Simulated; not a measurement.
# Ca: substituted relatives, part 2 of 3

Aim: put other elements on the sites of Ca (Ca → Mg; Ca → K), relax each crystal within the symmetry of the start, and see how size, gap and stability follow.

DFT PBE, scalar-relativistic, plane waves, PAW. The steps go on from the part before.

## Step 5: Changed: ecutwfc 200 eV, xc rpbe

File input.yaml:

```yaml
crystal:
  lattice:
    - [3.213397552, 0.0, 0.0]
    - [-1.606698776, 2.7828839125, 0.0]
    - [0.0, 0.0, 10.2897072955]
  atoms:
    - { symbol: Mg, position: [0.0, 0.0, 0.0] }
    - { symbol: Mg, position: [0.3333333333, 0.6666666667, 0.25] }
    - { symbol: Mg, position: [0.0, 0.0, 0.5] }
    - { symbol: Mg, position: [0.6666666667, 0.3333333333, 0.75] }
basis:
  ecutwfc: "200 eV"
kpoints:
  mp_grid: { grid: [12, 12, 4] }
hamiltonian:
  xc: rpbe
scf:
  occupations: { method: gaussian, width: 0.1 }
output:
  forces: true
  eigenvalues: true
  stress: true
```

Run with:

```sh
$ dft run input.yaml --threads 1 --pin off --max-ram 2560MiB --backend cpu --events-out ev --progress --plain --runs-dir out
```

The log of the run (excerpt; [...] marks lines left out):

```text
Warning: basis.ecutwfc = 200 eV is below the records' recommended 420 eV, and the density's cutoff is lower with it unless basis.ecutrho_ratio is high enough to keep the records' density cutoff: compare with a run at a higher cutoff
Warning: RAYON_NUM_THREADS=1 ignored (pool sized by the plan → 1); use --threads N
[...]
Pseudopotentials: kind: paw
Pseudopotential: Mg, paw, valence charge 10, recommended cutoff 420 eV (normal), Mg.paw
Functional definition: RPBE
[...]
Crystal: 4 atoms, lattice volume = 92.016 Å³
[...]
Entropy (-TS):   -0.009349 eV (-2.337 meV/atom)
Fermi energy:    5.694579 eV
[...]
--- Forces (eV/Å), atoms counted from 1 ---
  atom   1  Mg     0.00000000     0.00000000    -0.00000000
  atom   2  Mg    -0.00000000     0.00000000     0.00000000
  atom   3  Mg     0.00000000     0.00000000     0.00000000
  atom   4  Mg     0.00000000    -0.00000000     0.00000000
[...]
--- Stress (GPa, compression-positive) ---
        1.625498       0.000000       0.000000
       -0.000000       1.625498       0.000000
        0.000000       0.000000       2.021203
  P = ⅓ Tr σ = 1.7574 GPa (17.574 kbar)
--- Band table (eV; the first three rows and the last of 57) ---
[... band rows left out ...]
[...]
```

It took 2 s on 1 thread of Arm Neoverse V1, shared host; peak memory 0.27 GiB.

```
    run     ending   energy change  pressure (GPa)  gap (eV)  force (eV/Å)  cycles  time
 step 4  converged               -             0.0      0.00          0.00       -  30 s
variant  converged  not comparable             1.8      0.00          0.00       7   2 s
```

After a change of functional the difference of the totals has no physical meaning; the pressure goes from 0.0 to 1.8 GPa. The cutoff changed too. The cutoff is under what these potentials recommend, as the log warns, so basis error is mixed in.

## Step 6: Relaxation repeated (Mg)

File input.yaml:

```yaml
crystal:
  lattice:
    - [3.213397552, 0.0, 0.0]
    - [-1.606698776, 2.7828839125, 0.0]
    - [0.0, 0.0, 10.2897072955]
  atoms:
    - { symbol: Mg, position: [0.0, 0.0, 0.0] }
    - { symbol: Mg, position: [0.3333333333, 0.6666666667, 0.25] }
    - { symbol: Mg, position: [0.0, 0.0, 0.5] }
    - { symbol: Mg, position: [0.6666666667, 0.3333333333, 0.75] }
basis:
  ecutwfc: 420
kpoints:
  mp_grid: { grid: [18, 18, 4] }
hamiltonian:
  xc: pbe
scf:
  occupations: { method: gaussian, width: 0.1 }
output:
  forces: true
  stress: true
  eigenvalues: true
relax:
  adjacent_minimum: "off"
  f_tol: 0.01
  max_steps: 60
  cell: { stress_tol: 0.1 }
```

Run with:

```sh
$ dft run input.yaml --threads 1 --pin off --max-ram 2560MiB --backend cpu --events-out ev --progress --plain --runs-dir out
```

The log of the run (excerpt; [...] marks lines left out):

```text
Warning: RAYON_NUM_THREADS=1 ignored (pool sized by the plan → 1); use --threads N
[...]
[... 3 set-up lines as earlier in the session ...]
[...]
Crystal: 4 atoms, lattice volume = 92.016 Å³
Basis set: ecut = 420 eV, 1799 PW (Γ), exchange–correlation on 48×48×144 points (8 copies of the dense FFT grid, shifted against one another)
[...]
  cell:  # Å, volume = 92.0607 Å³
    - [3.211926811401628, 0.0, 0.0]
    - [-1.605963405700814, 2.7816102137701595, 0.0]
    - [0.0, 0.0, 10.304149604696569]
  atoms:
    - { symbol: Mg, position: [5.564954219801774e-36, 3.604492836358816e-37, 2.3396315962621008e-36] }
    - { symbol: Mg, position: [0.3333333333333333, 0.6666666666666667, 0.25] }
    - { symbol: Mg, position: [5.156213888934216e-36, -1.081347850908956e-36, 0.5] }
    - { symbol: Mg, position: [0.6666666666666667, 0.3333333333333333, 0.75] }
```

Wall time 31 s (1 thread of Arm Neoverse V1, shared host); peak memory 0.45 GiB.

The steps of the relaxation:

| step | energy from step 1 (eV/cell) | largest force component (eV/Å) | pressure (GPa) | volume (Å³) |
| --- | --- | --- | --- | --- |
| 1 | 0.0000 | 0.0000 | 0.02 | 92.02 |
| 2 | -0.0001 | 0.0000 | 0.00 | 92.06 |
| 3 | -0.0001 | 0.0000 | 0.00 | 92.06 |

Step 1 is the start. Step 3 repeats the geometry before it on a plane-wave basis chosen anew for that cell, so its energy need not be comparable with the rows above.

|  | before | after | change |
| --- | --- | --- | --- |
| a (Å) | 3.213 | 3.212 | 0.0 % |
| b (Å) | 3.213 | 3.212 | 0.0 % |
| c (Å) | 10.290 | 10.304 | +0.1 % |
| volume (Å³/atom) | 23.00 | 23.02 | 0.0 % |
| shortest distance (Å) | 3.172 | 3.174 | +0.1 % |
| space group (0.01 Å) | P6_3/mmc | P6_3/mmc | same |

Forces and stress were held to the start's 24 operations: a distortion of lower symmetry was not tested.

## Step 7: The same system, input altered

File input.yaml:

```yaml
crystal:
  lattice:
    - [3.2119268114, 0.0, 0.0]
    - [-1.6059634057, 2.7816102138, 0.0]
    - [0.0, 0.0, 10.3041496047]
  atoms:
    - { symbol: Mg, position: [0.0, 0.0, 0.0] }
    - { symbol: Mg, position: [0.3333333333, 0.6666666667, 0.25] }
    - { symbol: Mg, position: [0.0, 0.0, 0.5] }
    - { symbol: Mg, position: [0.6666666667, 0.3333333333, 0.75] }
basis:
  ecutwfc: 420
kpoints:
  mp_grid: { grid: [18, 18, 4], kspacing: 0.3 }
hamiltonian:
  xc: pbe
scf:
  occupations: { method: gaussian, width: 0.1 }
  max_iter: 75
output:
  forces: true
  eigenvalues: true
  stress: true
```

Run with:

```sh
$ dft run input.yaml --threads 1 --pin off --max-ram 2560MiB --backend cpu --events-out ev --progress --plain --runs-dir out
```

The log of the run:

```text
Error: invalid value for `kpoints.mp_grid.kspacing`: mutually exclusive with `grid` — set one or the other
```

It took 0.05 s on 1 thread of Arm Neoverse V1, shared host; peak memory 0.064 GiB.

## Step 8: What went wrong

The run ended at the input check. It says: «invalid value for `kpoints.mp_grid.kspacing`: mutually exclusive with `grid` — set one or the other»

The suspect setting: kpoints.mp_grid.kspacing is 0.3. The mesh can't be built from what was typed.

What to do: delete kpoints.mp_grid.kspacing.

## Step 9: The substitution Ca → K

The start of K: fractional positions of relaxed Ca, cell scaled by 1.106, a guess from tabulated radii.

## Step 10: A first look at the start (K)

File input.yaml:

```yaml
crystal:
  lattice:
    - [4.3161972567, 0.0, 0.0]
    - [-2.1580986283, 3.737936472, 0.0]
    - [0.0, 0.0, 14.1674357656]
  atoms:
    - { symbol: K, position: [0.0, 0.0, 0.0] }
    - { symbol: K, position: [0.3333333333, 0.6666666667, 0.25] }
    - { symbol: K, position: [0.0, 0.0, 0.5] }
    - { symbol: K, position: [0.6666666667, 0.3333333333, 0.75] }
basis:
  ecutwfc: 420
kpoints:
  mp_grid: { grid: [6, 6, 2] }
hamiltonian:
  xc: pbe
scf:
  occupations: { method: gaussian, width: 0.1 }
output:
  forces: true
  stress: true
  eigenvalues: true
```

Run with:

```sh
$ dft run input.yaml --threads 1 --pin off --max-ram 2560MiB --backend cpu --events-out ev --progress --plain --runs-dir out
```

The log of the run (excerpt; [...] marks lines left out):

```text
[...]
SCF converged after 6 iterations
Free energy (F): -6150.888647 eV
[...]
E sigma→0 (E₀):  -6150.885758 eV
Entropy (-TS):   -0.005777 eV (-1.444 meV/atom)
Fermi energy:    2.924084 eV
[...]
--- Forces (eV/Å), atoms counted from 1 ---
  atom   1  K      0.00000000     0.00000000    -0.00000000
  atom   2  K      0.00000000    -0.00000000     0.00000000
  atom   3  K     -0.00000000    -0.00000000     0.00000000
  atom   4  K     -0.00000000     0.00000000     0.00000000
[...]
--- Stress (GPa, compression-positive) ---
        1.641965       0.000000       0.000000
       -0.000000       1.641965       0.000000
        0.000000       0.000000       1.222156
  P = ⅓ Tr σ = 1.5020 GPa (15.020 kbar)
--- Band table (eV; the first three rows and the last of 14) ---
[... band rows left out ...]
[...]
```

Run time: 3.5 s. Hardware: 1 thread of Arm Neoverse V1, shared host; peak memory 0.38 GiB.

The probe gives pressure 1.5 GPa, largest force 0.00 eV/Å, gap on this mesh none (metal). The gap decides the next run's mesh: 12×12×4 points.

(Part 2 of 3 ends here.)
